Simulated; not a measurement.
**C₃H₆O₂Si: single points with varied inputs**

Aim: run C₃H₆O₂Si under a spread of inputs, and see what each costs and gives.

Program: an electronic-structure code, Gaussian basis. Level of theory: the settings change from run to run. These are calculated values, not measurements.

### Step 1. The geometry

An earlier PBE0-D4 in a triple-zeta def2 set relaxation fixed the geometry.

12 atoms, charge 0, spin multiplicity 1.

Atoms are counted from 1 here; the program's logs count them from 0.

Bond lengths: Si1–C2 1.893 Å, Si1–H7 1.483 Å, Si1–H8 1.482 Å, Si1–H9 1.485 Å, C2–O3 1.443 Å, C2–H10 1.094 Å, C2–H11 1.096 Å, O3–C4 1.305 Å, C4–C5 1.386 Å, C4–O6 1.236 Å, C5–H12 1.094 Å. Angles: C2–Si1–H7 109.6°, C2–Si1–H8 109.6°, C2–Si1–H9 106.7°, H7–Si1–H8 110.4°, H7–Si1–H9 110.1°, H8–Si1–H9 110.3°, Si1–C2–O3 108.8°, Si1–C2–H10 110.9°, Si1–C2–H11 110.6°, O3–C2–H10 109.1°, O3–C2–H11 109.4°, H10–C2–H11 108.1°, C2–O3–C4 114.5°, O3–C4–C5 137.2°, O3–C4–O6 126.2°, C5–C4–O6 96.0°, C4–C5–H12 112.8°.

As a file:

```xyz
12
charge 0, multiplicity 1
Si   -1.8126   -0.1255    1.1404
C    -0.1794   -0.4542    0.2408
O     0.5345    0.7918    0.1023
C     1.4373    0.7966   -0.8398
C     1.8045   -0.0177   -1.8999
O     2.1654    1.7463   -1.1488
H    -1.5375    0.4541    2.4773
H    -2.6448    0.8019    0.3372
H    -2.4938   -1.4375    1.2836
H     0.4402   -1.1606    0.8015
H    -0.3654   -0.8784   -0.7522
H     2.7284   -0.5720   -1.7085
```

### Step 2. LC-wPBE/def2-mTZVP

Options: a grid of angular degree 23.

The input, in.yaml:

```yaml
crystal:
  periodic: [false, false, false]
  atoms:
    - {symbol: Si, position_ang: [-1.812556, -0.125459, 1.140384]}
    - {symbol: C, position_ang: [-0.179362, -0.454213, 0.240838]}
    - {symbol: O, position_ang: [0.534514, 0.791849, 0.102317]}
    - {symbol: C, position_ang: [1.437261, 0.796632, -0.839764]}
    - {symbol: C, position_ang: [1.804539, -0.017705, -1.899891]}
    - {symbol: O, position_ang: [2.165415, 1.746295, -1.148836]}
    - {symbol: H, position_ang: [-1.537455, 0.454102, 2.477313]}
    - {symbol: H, position_ang: [-2.644755, 0.801886, 0.337181]}
    - {symbol: H, position_ang: [-2.493817, -1.437506, 1.283575]}
    - {symbol: H, position_ang: [0.440218, -1.160562, 0.801515]}
    - {symbol: H, position_ang: [-0.365448, -0.878396, -0.752236]}
    - {symbol: H, position_ang: [2.728447, -0.572024, -1.708496]}
basis:
  gaussian: {orbitals: def2-mTZVP, final_grid: {core_spheres: 8, valence_spheres: 7, degree: 23}}
hamiltonian: {xc: {name: LC-wPBE}}
```

On the command line:

```console
$ dft run in.yaml --threads 4 --pin off --events-out ev --progress --plain --max-ram 10444MiB
```

What it wrote:

```text
Functional definition: LC-wPBE
  name "LC-wPBE"
  cite "Vydrov & Scuseria, J. Chem. Phys. 125, 234109 (2006) doi:10.1063/1.2409292"
  cite "Heyd & Scuseria, J. Chem. Phys. 120, 7274 (2004) doi:10.1063/1.1668634"
  cite "Ernzerhof & Perdew, J. Chem. Phys. 109, 3313 (1998) doi:10.1063/1.476928"
  cite "Perdew, Burke & Ernzerhof, Phys. Rev. Lett. 77, 3865 (1996) doi:10.1103/PhysRevLett.77.3865"
  parent pbe
  parameter omega = 0.4/bohr
  exchange = pbe_x_sr(omega) + exact_x_lr(omega)
  correlation = pbe_c
1334 factors; their error is unknown
498 factors; integrals over basis functions are off by at most 1.6e-5 eV
mean field evaluation 1: about -15167.0903 eV, gradient 4.8e1 eV
mean field evaluation 2: about -15165.7504 eV, gradient 5.9e1 eV
mean field evaluation 4: about -15171.2136 eV, gradient 3.6e0 eV
mean field evaluation 8: about -15171.2426 eV, gradient 1.7e-1 eV
mean field evaluation 16: about -15171.1956 eV, gradient 1.9e-3 eV
mean field -15171.19563445 eV, -557.5311561605 hartree, gradient 7.9e-5 eV, S^2 0.000000; 0 other end points of the search recorded, 0 dependent functions left out
reference -15171.19563446 eV, -557.5311561607 hartree; 27, 27 occupied and 118, 118 virtual orbitals, 1334 factors
Total energy: -15171.19563446 eV, -557.5311561607 hartree
```

It took 2.6 s on 4 threads, shared host; peak memory 0.59 GiB.

### Step 3. RPBE/pcseg-2

This run has atoms shaken by 0.15 Å, D4 dispersion, the search for lower states set to full.

The input, in.yaml:

```yaml
crystal:
  periodic: [false, false, false]
  atoms:
    - {symbol: Si, position_ang: [-2.003939, -0.148353, 1.382408]}
    - {symbol: C, position_ang: [-0.477314, -0.468502, 0.489852]}
    - {symbol: O, position_ang: [0.476410, 0.937733, 0.291144]}
    - {symbol: C, position_ang: [1.421152, 0.933747, -1.018663]}
    - {symbol: C, position_ang: [2.273213, -0.033707, -2.075106]}
    - {symbol: O, position_ang: [2.195982, 1.808100, -1.366713]}
    - {symbol: H, position_ang: [-1.245254, 0.780513, 2.515449]}
    - {symbol: H, position_ang: [-2.647121, 0.645620, 0.362400]}
    - {symbol: H, position_ang: [-2.493475, -1.502537, 1.298588]}
    - {symbol: H, position_ang: [0.372120, -1.286088, 0.790047]}
    - {symbol: H, position_ang: [-0.373223, -0.826029, -0.745067]}
    - {symbol: H, position_ang: [2.370909, -0.314246, -1.508147]}
basis:
  gaussian: {orbitals: pcseg-2}
hamiltonian: {xc: {name: RPBE}, dispersion: d4}
scf: {lower_state_search: full}
output: {forces: true}
```

Launched as before.

What it wrote, cut to the lines that bear on the results:

```text
Functional definition: RPBE
  name "RPBE"
  cite "Hammer, Hansen & Nørskov, Phys. Rev. B 59, 7413 (1999) doi:10.1103/PhysRevB.59.7413"
  cite "Perdew, Burke & Ernzerhof, Phys. Rev. Lett. 77, 3865 (1996) doi:10.1103/PhysRevLett.77.3865"
[...]
1358 factors; their error is unknown
[...]
mean field -15164.15407618 eV, -557.2723836667 hartree, gradient 2.2e-5 eV, S^2 0.000000; 1 other end points of the search recorded, 0 dependent functions left out
[...]
reference -15164.15413332 eV, -557.2723857665 hartree; 27, 27 occupied and 241, 241 virtual orbitals, 1358 factors
Total energy: -15165.02309713 eV, -557.3043195976 hartree
Atom 0 at    -2.003939    -0.148353     1.382408 Å, force     1.357775     2.104311     0.903896 eV/Å
Atom 1 at    -0.477314    -0.468502     0.489852 Å, force     7.117111    -1.742386    -5.600250 eV/Å
Atom 2 at     0.476410     0.937733     0.291144 Å, force     1.056221    -1.022978    -2.556268 eV/Å
Atom 3 at     1.421152     0.933747    -1.018663 Å, force    -2.395344    -1.632287     0.250688 eV/Å
Atom 4 at     2.273213    -0.033707    -2.075106 Å, force   -15.179763    31.877421   -58.769916 eV/Å
Atom 5 at     2.195982     1.808100    -1.366713 Å, force     0.471745     0.681989     1.330765 eV/Å
Atom 6 at    -1.245254     0.780513     2.515449 Å, force    -1.548991    -1.248819    -0.591790 eV/Å
Atom 7 at    -2.647121     0.645620     0.362400 Å, force    -0.992012     0.736228    -0.167504 eV/Å
Atom 8 at    -2.493475    -1.502537     1.298588 Å, force    -0.705966    -0.881413     0.877666 eV/Å
Atom 9 at     0.372120    -1.286088     0.790047 Å, force    -1.975735     1.823627     0.346349 eV/Å
Atom 10 at    -0.373223    -0.826029    -0.745067 Å, force    -1.361648     0.898067     3.000010 eV/Å
Atom 11 at     2.370909    -0.314246    -1.508147 Å, force    14.156607   -31.593759    60.976353 eV/Å
Dipole moment:    -0.635366    -0.503308     0.695029 e Å
```

It took 7 s on 4 threads, shared host; peak memory 0.59 GiB.

Largest force 70.119 eV/Å, dipole 5.13 D.

### Step 4. B3LYP5/pcseg-2

Set apart from the defaults: atoms shaken by 0.15 Å.

The input, in.yaml:

```yaml
crystal:
  periodic: [false, false, false]
  atoms:
    - {symbol: Si, position_ang: [-2.124551, 0.013546, 1.073838]}
    - {symbol: C, position_ang: [-0.086138, -0.480393, 0.078235]}
    - {symbol: O, position_ang: [0.590806, 0.572969, -0.074603]}
    - {symbol: C, position_ang: [1.511007, 0.796888, -0.721792]}
    - {symbol: C, position_ang: [1.741999, 0.126375, -2.209299]}
    - {symbol: O, position_ang: [1.875699, 1.511862, -1.102740]}
    - {symbol: H, position_ang: [-1.423947, 0.372932, 2.484998]}
    - {symbol: H, position_ang: [-2.624968, 0.865675, 0.647824]}
    - {symbol: H, position_ang: [-2.420632, -1.617097, 1.278575]}
    - {symbol: H, position_ang: [0.414542, -1.201591, 0.744835]}
    - {symbol: H, position_ang: [-0.373391, -1.185764, -0.904400]}
    - {symbol: H, position_ang: [2.857576, -0.510779, -1.797335]}
basis:
  gaussian: {orbitals: pcseg-2}
hamiltonian: {xc: {name: B3LYP5}}
```

Launched as before.

What it wrote, cut to the lines that bear on the results:

```text
Functional definition: B3LYP5
  name "B3LYP5"
  cite "Stephens, Devlin, Chabalowski & Frisch, J. Phys. Chem. 98, 11623 (1994) doi:10.1021/j100096a001"
  cite "Becke, Phys. Rev. A 38, 3098 (1988) doi:10.1103/PhysRevA.38.3098"
  cite "Lee, Yang & Parr, Phys. Rev. B 37, 785 (1988) doi:10.1103/PhysRevB.37.785"
  cite "Vosko, Wilk & Nusair, Can. J. Phys. 58, 1200 (1980) doi:10.1139/p80-159"
[...]
1383 factors; their error is unknown
[...]
mean field -15156.57309885 eV, -556.9937878884 hartree, gradient 5.7e-5 eV, S^2 0.000000; 0 other end points of the search recorded, 0 dependent functions left out
reference -15156.57343294 eV, -556.9938001662 hartree; 27, 27 occupied and 241, 241 virtual orbitals, 1383 factors
Total energy: -15156.57343294 eV, -556.9938001662 hartree
```

It took 6.5 s on 4 threads, shared host; peak memory 0.59 GiB.

### Step 5. BLYP/def2-SVP

This run has charge -1, multiplicity 2, D3(BJ) dispersion, high accuracy.

The input, in.yaml:

```yaml
crystal:
  periodic: [false, false, false]
  atoms:
    - {symbol: Si, position_ang: [-1.812556, -0.125459, 1.140384]}
    - {symbol: C, position_ang: [-0.179362, -0.454213, 0.240838]}
    - {symbol: O, position_ang: [0.534514, 0.791849, 0.102317]}
    - {symbol: C, position_ang: [1.437261, 0.796632, -0.839764]}
    - {symbol: C, position_ang: [1.804539, -0.017705, -1.899891]}
    - {symbol: O, position_ang: [2.165415, 1.746295, -1.148836]}
    - {symbol: H, position_ang: [-1.537455, 0.454102, 2.477313]}
    - {symbol: H, position_ang: [-2.644755, 0.801886, 0.337181]}
    - {symbol: H, position_ang: [-2.493817, -1.437506, 1.283575]}
    - {symbol: H, position_ang: [0.440218, -1.160562, 0.801515]}
    - {symbol: H, position_ang: [-0.365448, -0.878396, -0.752236]}
    - {symbol: H, position_ang: [2.728447, -0.572024, -1.708496]}
basis:
  gaussian: {orbitals: def2-SVP}
total_charge: -1
magnetization: {spin_polarized: true, initial_magnetization: 1}
hamiltonian: {xc: {name: BLYP}, dispersion: d3bj}
accuracy: high
output: {forces: true}
```

Same command.

What it wrote, cut to the lines that bear on the results:

```text
Functional definition: BLYP
  name "BLYP"
  cite "Becke, Phys. Rev. A 38, 3098 (1988) doi:10.1103/PhysRevA.38.3098"
  cite "Lee, Yang & Parr, Phys. Rev. B 37, 785 (1988) doi:10.1103/PhysRevB.37.785"
[...]
2798 factors; integrals over basis functions are off by at most 7.8e-9 eV
[...]
mean field -15165.59041431 eV, -557.3251681196 hartree, gradient 3.0e-8 eV, S^2 0.753885; 4 other end points of the search recorded, 0 dependent functions left out
[...]
reference -15165.59047611 eV, -557.3251703905 hartree; 28, 27 occupied and 90, 91 virtual orbitals, 2798 factors
Total energy: -15166.12091824 eV, -557.3446637795 hartree
Atom 0 at    -1.812556    -0.125459     1.140384 Å, force     0.139266     0.225352     0.100014 eV/Å
Atom 1 at    -0.179362    -0.454213     0.240838 Å, force    -0.103482     0.491238     0.146146 eV/Å
Atom 2 at     0.534514     0.791849     0.102317 Å, force    -1.970998     0.413136     1.992605 eV/Å
Atom 3 at     1.437261     0.796632    -0.839764 Å, force     2.476665    -0.867311    -3.346861 eV/Å
Atom 4 at     1.804539    -0.017705    -1.899891 Å, force    -2.029703    -4.163001    -1.145338 eV/Å
Atom 5 at     2.165415     1.746295    -1.148836 Å, force     0.999121     5.230747     2.407133 eV/Å
Atom 6 at    -1.537455     0.454102     2.477313 Å, force    -0.089877     0.137768     0.362600 eV/Å
Atom 7 at    -2.644755     0.801886     0.337181 Å, force    -0.212994     0.239721    -0.178712 eV/Å
Atom 8 at    -2.493817    -1.437506     1.283575 Å, force    -0.215855    -0.442009     0.088640 eV/Å
Atom 9 at     0.440218    -1.160562     0.801515 Å, force     0.342140    -0.587701     0.238167 eV/Å
Atom 10 at    -0.365448    -0.878396    -0.752236 Å, force     0.125197    -0.344147    -0.668004 eV/Å
Atom 11 at     2.728447    -0.572024    -1.708496 Å, force     0.540521    -0.333794     0.003611 eV/Å
Dipole moment:    -0.850726    -0.329828     1.083033 e Å
```

Run time: 17 s. Hardware: 4 threads, shared host; peak memory 0.59 GiB.

Largest force 5.844 eV/Å, ⟨S²⟩ 0.754.

### Step 6. wB97/def2-SVP

This run has charge -1, multiplicity 2, restricted open-shell orbitals, high accuracy.

Edit in.yaml of step 5 so:

```diff
@@ -18,5 +18,4 @@
 total_charge: -1
-magnetization: {spin_polarized: true, initial_magnetization: 1}
-hamiltonian: {xc: {name: BLYP}, dispersion: d3bj}
+magnetization: {spin_polarized: false, initial_magnetization: 1}
+hamiltonian: {xc: {name: wB97}}
 accuracy: high
-output: {forces: true}
```

Launched as before.

What it wrote, cut to the lines that bear on the results:

```text
Functional definition: wB97
  name "wB97"
  cite "Chai & Head-Gordon, J. Chem. Phys. 128, 084106 (2008) doi:10.1063/1.2834918"
  cite "Becke, J. Chem. Phys. 107, 8554 (1997) doi:10.1063/1.475007"
[...]
  # The coefficients of nought are those of the uniform gas.
[...]
      + integral(e_c_pw_opposite_spin*poly(b97_u_opposite, 1, cos1, cos2, cos3, cos4))
2798 factors; integrals over basis functions are off by at most 7.8e-9 eV
662 factors; integrals over basis functions are off by at most 1.8e-9 eV
[...]
mean field -15166.07078990 eV, -557.3428215967 hartree, gradient 9.0e-8 eV, S^2 0.750000; 1 other end points of the search recorded, 0 dependent functions left out
reference -15166.07078890 eV, -557.3428215599 hartree; 28, 27 occupied and 90, 91 virtual orbitals, 2798 factors
Total energy: -15166.07078890 eV, -557.3428215599 hartree
```

Run time: 41 s. Hardware: 4 threads, shared host; peak memory 1.1 GiB.

(Continued in part 2 of 2.)
